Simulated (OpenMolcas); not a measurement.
# Ar³⁺: CASSCF and CASPT2 terms and fine-structure levels

Aim: the low terms and levels of Ar³⁺, with their order and spacing, then second-order correlation.

Method: state-averaged CASSCF and CASPT2, spin-orbit coupling by RASSI with atomic mean-field integrals. Code: OpenMolcas 26.06.

2 further runs of the same task are left out: 2 set aside as unsound or not needed.

### Step 1. What is computed

```
Species                           : Ar³⁺ (argon, Z = 18, 15 electrons)
Basis                             : ANO-RCC-VDZ [4s3p], 13 functions
Scalar Hamiltonian                : DKH4, point nucleus
Inactive shells                   : 1s 2s 2p
Active space                      : 5 electrons in 4 orbitals (3s 3p)
Some configurations of this space : 3p⁵, 3s 3p⁴, 3s² 3p³
Orbitals                          : optimised for the ground-state spin in each parity, averaged over the low roots
```

Outer shells as boxes (Hund's rule):

3p5
```
3p [↑↓][↑↓][↑ ]
```

3s 3p4
```
3s [↑ ]
3p [↑↓][↑ ][↑ ]
```

3s2 3p3
```
3s [↑↓]
3p [↑ ][↑ ][↑ ]
```

Each step is its own input file, run in one work folder so that later steps find the files of earlier ones. Labels, J, g values, rates, χT and fits are worked out afterwards by a script from the matrices that RASSI stores.

### Step 2. GATEWAY and SEWARD: basis and integrals

The input, a.inp:

```
&GATEWAY
Coord
1

Ar 0.0 0.0 0.0
Basis=ANO-RCC-VDZ
Group=XYZ
NoMove
AngMom=0.0 0.0 0.0
AMFI
&SEWARD
Relativistic=R04O02
```

Launch:

```console
OMP_NUM_THREADS=1 MOLCAS_MEM=2252 MOLCAS_PROJECT=a pymolcas a.inp > a.log
```

Log:

```text
Basis set label: AR.ANO-RCC...4S3P.

      Electronic valence basis set:
      ------------------
      Associated Effective Charge  18.000000 au
      Associated Actual Charge     18.000000 au
      Nuclear Model: Point charge

      Shell  nPrim  nBasis  Cartesian Spherical Contaminant
         s      17       4        X
         p      12       3        X
Relativistic=R04O02
                  Relativistic Douglas-Kroll-Hess integrals:
                    - DKH order of Hamiltonian: 4
                    - DKH order of Properties : 2
```

### Step 3. CASSCF: quartets of odd parity, 1 root

The input, a.inp:

```
&RASSCF
FileOrb=start.orb
Symmetry=2
Spin=4
nActEl=5 0 0
Inactive=2 3
Ras2=1 3
CIRoot=1 1 1
SDav=1
CIMx=300
Iter=120 100
PrWF=0.3
OrbListing=Nothing
MaxOrb=0
Atom
>>> COPY $Project.JobIph JOB001
```

start.orb holds the contracted functions of the basis, ordered by shell, or the orbitals of the step before.

Log, cut to the lines that bear on the results:

```text
[...]
      Number of active orbitals                  4
[...]
      Spin quantum number                      1.5
[...]
      Active orbitals                            1   3
[...]
      Number of CSFs                             1
      Number of root(s) required                 1
[...]
 ###    WARNING: Problems in orbital optimization.                           ###
 ###                                                                         ###
 ###                                                                         ###
[...]
      Convergence after  4 iterations
[...]
      Natural orbitals and occupation numbers for root  1
      sym 1:   2.000000
      sym 2:   1.000000   1.000000   1.000000
::    RASSCF root number  1 Total energy:   -525.67414007
```

The warning on the orbital optimisation comes with active orbitals that are nearly full or empty in all roots, whose rotations are then almost redundant.

### Step 4. CASSCF: doublets of odd parity, 11 roots

The input, a.inp:

```
&RASSCF
FileOrb=start.orb
Symmetry=2
Spin=2
nActEl=5 0 0
Inactive=2 3
Ras2=1 3
CIRoot=11 11 1
SDav=11
CIMx=300
Iter=120 100
PrWF=0.3
OrbListing=Nothing
MaxOrb=0
Atom
CIOnly
>>> COPY $Project.JobIph JOB002
```

Log, cut to the lines that bear on the results:

```text
[...]
      Number of active orbitals                  4
[...]
      Spin quantum number                      0.5
[...]
      Active orbitals                            1   3
[...]
      Number of CSFs                            11
      Number of root(s) required                11
[...]
      Natural orbitals and occupation numbers for root  1
      sym 1:   2.000000
      sym 2:   1.000000   1.000000   1.000000
      Natural orbitals and occupation numbers for root  2
      sym 1:   2.000000
      sym 2:   1.000000   1.000000   1.000000
      Natural orbitals and occupation numbers for root  3
      sym 1:   2.000000
      sym 2:   1.000000   1.000000   1.000000
::    RASSCF root number  1 Total energy:   -525.55526961
::    RASSCF root number  2 Total energy:   -525.55526961
[...]
::    RASSCF root number  8 Total energy:   -525.50863869
::    RASSCF root number  9 Total energy:   -524.10214525
::    RASSCF root number 10 Total energy:   -524.10214525
::    RASSCF root number 11 Total energy:   -524.10214525
```

CIOnly: the orbitals of an earlier block are kept, and only the CI is solved.

### Step 5. CASSCF: quartets of even parity, 3 roots

The input, a.inp:

```
&RASSCF
FileOrb=start.orb
Symmetry=1
Spin=4
nActEl=5 0 0
Inactive=2 3
Ras2=1 3
CIRoot=3 3 1
SDav=3
CIMx=300
Iter=120 100
PrWF=0.3
OrbListing=Nothing
MaxOrb=0
Atom
>>> COPY $Project.JobIph JOB003
```

Log, cut to the lines that bear on the results:

```text
[...]
      Number of active orbitals                  4
[...]
      Spin quantum number                      1.5
[...]
      Active orbitals                            1   3
[...]
      Number of CSFs                             3
      Number of root(s) required                 3
[...]
      Convergence after  4 iterations
[...]
      Natural orbitals and occupation numbers for root  1
      sym 1:   1.000000
      sym 2:   2.000000   1.000000   1.000000
      Natural orbitals and occupation numbers for root  2
      sym 1:   1.000000
      sym 2:   1.000000   1.000000   2.000000
      Natural orbitals and occupation numbers for root  3
      sym 1:   1.000000
      sym 2:   1.000000   2.000000   1.000000
::    RASSCF root number  1 Total energy:   -525.09795951
::    RASSCF root number  2 Total energy:   -525.09795951
::    RASSCF root number  3 Total energy:   -525.09795951
```

### Step 6. Reference wave functions, doublets of even parity, 9 roots

The input, a.inp:

```
&RASSCF
FileOrb=start.orb
Symmetry=1
Spin=2
nActEl=5 0 0
Inactive=2 3
Ras2=1 3
CIRoot=9 9 1
SDav=9
CIMx=300
Iter=120 100
PrWF=0.3
OrbListing=Nothing
MaxOrb=0
Atom
CIOnly
>>> COPY $Project.JobIph JOB004
```

Launch:

```console
OMP_NUM_THREADS=1 MOLCAS_MEM=2252 MOLCAS_PROJECT=a pymolcas a.inp > a.log
```

Log, cut to the lines that bear on the results:

```text
[...]
      Number of active orbitals                  4
[...]
      Spin quantum number                      0.5
[...]
      Active orbitals                            1   3
[...]
      Number of CSFs                             9
      Number of root(s) required                 9
[...]
      Natural orbitals and occupation numbers for root  1
      sym 1:   1.000000
      sym 2:   1.000000   1.000000   2.000000
      Natural orbitals and occupation numbers for root  2
      sym 1:   1.000000
      sym 2:   2.000000   1.000000   1.000000
      Natural orbitals and occupation numbers for root  3
      sym 1:   1.000000
      sym 2:   0.666667   1.666667   1.666667
::    RASSCF root number  1 Total energy:   -524.86900371
::    RASSCF root number  2 Total energy:   -524.86900371
[...]
::    RASSCF root number  6 Total energy:   -524.75046778
::    RASSCF root number  7 Total energy:   -524.64816397
::    RASSCF root number  8 Total energy:   -524.64816397
::    RASSCF root number  9 Total energy:   -524.64816397
```

CIOnly: the orbitals of an earlier block are kept, and only the CI is solved.

### Step 7. RASSI: spin-orbit coupling between the states

The input, a.inp:

```
&RASSI
NrOfJobIphs=4 1 8 3 9
1
1 2 3 4 5 6 7 8
1 2 3
1 2 3 4 5 6 7 8 9
IphNames
JOB001
JOB002
JOB003
JOB004
EJob
SpinOrbit
DIPRint=1.0
SOCoupling=1000.0
Subsets=2
MEES
Property=10
'ANGMOM' 1 'ANGMOM' 2 'ANGMOM' 3 'MLTPL  1' 1 'MLTPL  1' 2 'MLTPL  1' 3
'AMFI' 1 'AMFI' 2 'AMFI' 3 'MLTPL  2' 6
SOProperty=3
'ANGMOM' 1 'ANGMOM' 2 'ANGMOM' 3
```

Log:

```text
SPIN-FREE ENERGIES:
  (Shifted by EMIN (a.u.) =       -525.6741400698)

 SF State       Relative EMIN(au)   Rel lowest level(eV)    D:o, cm**(-1)      L_eff

     1             0.0000000000        0.0000000000              0.0000         0.0
     2             0.1188704604        3.2346300122          26089.0505         2.0
     3             0.1188704604        3.2346300122          26089.0505         2.0
     4             0.1188704604        3.2346300122          26089.0505         2.0
     5             0.1188704604        3.2346300122          26089.0505         2.0
     6             0.1188704604        3.2346300122          26089.0505         2.0
     7             0.1655013753        4.5035218479          36323.3533         1.0
     8             0.1655013753        4.5035218479          36323.3533         1.0
     9             0.1655013753        4.5035218479          36323.3533         1.0
    10             0.5761805607       15.6786717843         126457.0162         1.0
    11             0.5761805607       15.6786717843         126457.0162         1.0
    12             0.5761805607       15.6786717843         126457.0162         1.0
    13             0.8051363605       21.9088764860         176707.0059         2.0
    14             0.8051363605       21.9088764860         176707.0059         2.0
    15             0.8051363605       21.9088764860         176707.0059         2.0
    16             0.8051363605       21.9088764860         176707.0059         2.0
    17             0.8051363605       21.9088764860         176707.0059         2.0
    18             0.9236722885       25.1344034075         202722.6350         0.0
    19             1.0259761041       27.9182320466         225175.7272         1.0
    20             1.0259761041       27.9182320466         225175.7272         1.0
    21             1.0259761041       27.9182320466         225175.7272         1.0
     Dipole printing threshold changed to   1.00000000E+00

++ Dipole transition strengths (spin-free states):
   -----------------------------------------------
     for osc. strength at least  1.00000000E+00

  ( Max oscillator strength is only   0.36088829619299323      )
--
Eigenvalues of complex Hamiltonian:
   -----------------------------------
  (Shifted by EMIN (a.u.) =       -525.6741400698)

 SO State       Relative EMIN(au)   Rel lowest level(eV)    D:o, cm**(-1)     J-value

     1            -0.0001697340        0.0000000000              0.0000         0.9
     2            -0.0001697340        0.0000000000              0.0000         1.3
     3            -0.0001697340        0.0000000000              0.0000         1.4
     4            -0.0001697340        0.0000000000              0.0000         0.9
     5             0.1181327371        3.2191742363          25964.3912         1.3
     6             0.1181327371        3.2191742363          25964.3912         1.3
     7             0.1181327371        3.2191742363          25964.3912         1.0
     8             0.1181327371        3.2191742363          25964.3912         1.0
     9             0.1188704604        3.2392487103          26126.3028         2.2
    10             0.1188704604        3.2392487103          26126.3028         2.2
    11             0.1188704604        3.2392487103          26126.3028         1.2
    12             0.1188704604        3.2392487103          26126.3028         2.4
    13             0.1188704604        3.2392487103          26126.3028         2.4
    14             0.1188704604        3.2392487103          26126.3028         1.2
    15             0.1656256631        4.5115225880          36387.8837         0.4
    16             0.1656256631        4.5115225880          36387.8837         0.4
    17             0.1663466888        4.5311426970          36546.1305         1.0
    18             0.1663466888        4.5311426970          36546.1305         1.0
    19             0.1663466888        4.5311426970          36546.1305         1.3
    20             0.1663466888        4.5311426970          36546.1305         1.3
    21             0.5734665284       15.6094379011         125898.6072         2.1
    22             0.5734665284       15.6094379011         125898.6072         1.2
    23             0.5734665284       15.6094379011         125898.6072         2.3
    24             0.5734665284       15.6094379011         125898.6072         1.2
    25             0.5734665284       15.6094379011         125898.6072         2.3
    26             0.5734665284       15.6094379011         125898.6072         2.4
    27             0.5779301009       15.7308978961         126878.2482         1.2
    28             0.5779301009       15.7308978961         126878.2482         1.1
    29             0.5779301009       15.7308978961         126878.2482         1.2
    30             0.5779301009       15.7308978961         126878.2482         1.1
    31             0.5804901868       15.8005613824         127440.1221         0.4
    32             0.5804901868       15.8005613824         127440.1221         0.4
    33             0.8050935643       21.9123306409         176734.8656         1.4
    34             0.8050935643       21.9123306409         176734.8656         1.4
    35             0.8050935643       21.9123306409         176734.8656         0.8
    36             0.8050935643       21.9123306409         176734.8656         0.9
    37             0.8051971347       21.9151489353         176757.5966         2.2
    38             0.8051971347       21.9151489353         176757.5966         1.2
    39             0.8051971347       21.9151489353         176757.5966         2.2
    40             0.8051971347       21.9151489353         176757.5966         2.3
    41             0.8051971347       21.9151489353         176757.5966         2.3
Weights of the five most important spin-orbit-free states for each spin-orbit state.

 SO State  Total energy (au)           Spin-free states, spin, and weights
 -------------------------------------------------------------------------------------------------------
    1        -0.000170       1 1.5  0.9990    8 0.5  0.0005    9 0.5  0.0004    7 0.5  0.0001    4 0.5  0.0000
    2        -0.000170       1 1.5  0.9990    7 0.5  0.0005    8 0.5  0.0005    9 0.5  0.0000    5 0.5  0.0000
    3        -0.000170       1 1.5  0.9990    7 0.5  0.0006    9 0.5  0.0002    8 0.5  0.0002    2 0.5  0.0000
    4        -0.000170       1 1.5  0.9990    9 0.5  0.0007    8 0.5  0.0002    7 0.5  0.0001    3 0.5  0.0000
    5         0.118133       6 0.5  0.3932    2 0.5  0.3002    5 0.5  0.1036    4 0.5  0.0940    3 0.5  0.0937
    6         0.118133       6 0.5  0.3932    2 0.5  0.3002    5 0.5  0.1036    4 0.5  0.0940    3 0.5  0.0937
    7         0.118133       3 0.5  0.3002    4 0.5  0.2999    5 0.5  0.2903    2 0.5  0.0937    8 0.5  0.0102
    8         0.118133       3 0.5  0.3002    4 0.5  0.2999    5 0.5  0.2903    2 0.5  0.0937    8 0.5  0.0102
    9         0.118870       6 0.5  0.5785    5 0.5  0.1524    2 0.5  0.1027    3 0.5  0.0834    4 0.5  0.0830
   10         0.118870       6 0.5  0.5785    5 0.5  0.1523    2 0.5  0.1027    3 0.5  0.0834    4 0.5  0.0830
   11         0.118870       4 0.5  0.4999    3 0.5  0.4993    6 0.5  0.0004    2 0.5  0.0003    5 0.5  0.0001
   12         0.118870       2 0.5  0.4970    5 0.5  0.4476    6 0.5  0.0211    3 0.5  0.0173    4 0.5  0.0171
```

These steps: 4.3 s of run time, 1 thread, shared host.

Spin-free terms, from the roots grouped by L:

| configuration | term | E (cm⁻¹) |
| --- | --- | --- |
| 3s² 3p³ | ⁴S° | 0.0 |
| 3s² 3p³ | ²D° | 26089 |
| 3s² 3p³ | ²P° | 36323 |
| 3s 3p⁴ | ⁴P | 126457 |
| 3s 3p⁴ | ²D | 176707 |
| 3s 3p⁴ | ²S | 202723 |
| 3s 3p⁴ | ²P | 225176 |

Fine-structure levels, from the RASSI matrices grouped by J:

```json
{"Configuration": "3s² 3p³", "Term": "⁴S°", "J": "3/2", "E (cm⁻¹)": "0.0", "Leading %": "100"}
{"Configuration": "3s² 3p³", "Term": "²D°", "J": "3/2", "E (cm⁻¹)": "25964", "Leading %": "98"}
{"Configuration": "3s² 3p³", "Term": "²D°", "J": "5/2", "E (cm⁻¹)": "26126", "Leading %": "100"}
{"Configuration": "3s² 3p³", "Term": "²P°", "J": "1/2", "E (cm⁻¹)": "36388", "Leading %": "100"}
{"Configuration": "3s² 3p³", "Term": "²P°", "J": "3/2", "E (cm⁻¹)": "36546", "Leading %": "98"}
{"Configuration": "3s 3p⁴", "Term": "⁴P", "J": "5/2", "E (cm⁻¹)": "125899", "Leading %": "100"}
{"Configuration": "3s 3p⁴", "Term": "⁴P", "J": "3/2", "E (cm⁻¹)": "126878", "Leading %": "100"}
{"Configuration": "3s 3p⁴", "Term": "⁴P", "J": "1/2", "E (cm⁻¹)": "127440", "Leading %": "100"}
{"Configuration": "3s 3p⁴", "Term": "²D", "J": "3/2", "E (cm⁻¹)": "176735", "Leading %": "100"}
{"Configuration": "3s 3p⁴", "Term": "²D", "J": "5/2", "E (cm⁻¹)": "176758", "Leading %": "100"}
{"Configuration": "3s 3p⁴", "Term": "²S", "J": "1/2", "E (cm⁻¹)": "202745", "Leading %": "100"}
{"Configuration": "3s 3p⁴", "Term": "²P", "J": "3/2", "E (cm⁻¹)": "224838", "Leading %": "100"}
{"Configuration": "3s 3p⁴", "Term": "²P", "J": "1/2", "E (cm⁻¹)": "226029", "Leading %": "100"}
```

Orbitals of the lowest block:

| shell | space | energy (hartree) | mean occupation | ⟨r²⟩ (bohr²) |
| --- | --- | --- | --- | --- |
| 1s | inactive | -120.8814 | 2.000 | 0.00985 |
| 2s | inactive | -14.1506 | 2.000 | 0.199 |
| 2p | inactive | -11.3104 | 6.000 | 0.173 |
| 3s | RAS2 |  | 2.000 | 1.95 |
| 3p | RAS2 |  | 3.000 | 2.26 |

The strongest lines between these levels (CASSCF energies, vacuum wavelengths; moments from the reference wave functions; branching within the model space):

| upper | lower | type | λ (nm) | A (s-1) | branching % |
| --- | --- | --- | --- | --- | --- |
| 3s 3p⁴ ²P_3/2 | 3s² 3p³ ⁴S°_3/2 | E1 | 44.48 | 7.93e+06 | 0.0 |
| 3s 3p⁴ ²S_1/2 | 3s² 3p³ ⁴S°_3/2 | E1 | 49.32 | 4.94e+06 | 0.0 |
| 3s 3p⁴ ²P_1/2 | 3s² 3p³ ²D°_3/2 | E1 | 49.98 | 2.16e+10 | 69.2 |
| 3s 3p⁴ ²P_3/2 | 3s² 3p³ ²D°_3/2 | E1 | 50.28 | 3.25e+09 | 10.4 |
| 3s 3p⁴ ²P_3/2 | 3s² 3p³ ²D°_5/2 | E1 | 50.32 | 2.15e+10 | 69.1 |
| 3s 3p⁴ ²P_1/2 | 3s² 3p³ ²P°_1/2 | E1 | 52.73 | 4.49e+09 | 14.4 |
| 3s 3p⁴ ²P_1/2 | 3s² 3p³ ²P°_3/2 | E1 | 52.78 | 5.13e+09 | 16.4 |
| 3s 3p⁴ ²P_3/2 | 3s² 3p³ ²P°_1/2 | E1 | 53.06 | 1.26e+09 | 4.1 |
| 3s 3p⁴ ²P_3/2 | 3s² 3p³ ²P°_3/2 | E1 | 53.11 | 5.12e+09 | 16.4 |
| 3s 3p⁴ ²S_1/2 | 3s² 3p³ ²D°_3/2 | E1 | 56.57 | 3.17e+08 | 2.4 |
| 3s 3p⁴ ²S_1/2 | 3s² 3p³ ²P°_1/2 | E1 | 60.11 | 4.76e+09 | 35.6 |
| 3s 3p⁴ ²S_1/2 | 3s² 3p³ ²P°_3/2 | E1 | 60.17 | 8.30e+09 | 62.0 |
| 3s 3p⁴ ²D_5/2 | 3s² 3p³ ²D°_3/2 | E1 | 66.32 | 2.51e+08 | 3.5 |
| 3s 3p⁴ ²D_3/2 | 3s² 3p³ ²D°_3/2 | E1 | 66.33 | 5.87e+09 | 80.8 |
| 3s 3p⁴ ²D_5/2 | 3s² 3p³ ²D°_5/2 | E1 | 66.39 | 5.78e+09 | 80.7 |
| 3s 3p⁴ ²D_3/2 | 3s² 3p³ ²D°_5/2 | E1 | 66.4 | 5.47e+08 | 7.5 |
| 3s 3p⁴ ²D_3/2 | 3s² 3p³ ²P°_1/2 | E1 | 71.25 | 8.16e+08 | 11.2 |
| 3s 3p⁴ ²D_5/2 | 3s² 3p³ ²P°_3/2 | E1 | 71.32 | 1.13e+09 | 15.8 |
| 3s 3p⁴ ²D_3/2 | 3s² 3p³ ²P°_3/2 | E1 | 71.33 | 2.74e+07 | 0.4 |
| 3s 3p⁴ ⁴P_1/2 | 3s² 3p³ ⁴S°_3/2 | E1 | 78.47 | 2.50e+09 | 100.0 |
| 3s 3p⁴ ⁴P_3/2 | 3s² 3p³ ⁴S°_3/2 | E1 | 78.82 | 2.47e+09 | 100.0 |
| 3s 3p⁴ ⁴P_5/2 | 3s² 3p³ ⁴S°_3/2 | E1 | 79.43 | 2.41e+09 | 100.0 |

[end of part 1 of 2]

Of two timed runs behind this, the shorter took 1.1 s of wall time and the longer 4.3 s, on one thread (processor not recorded).
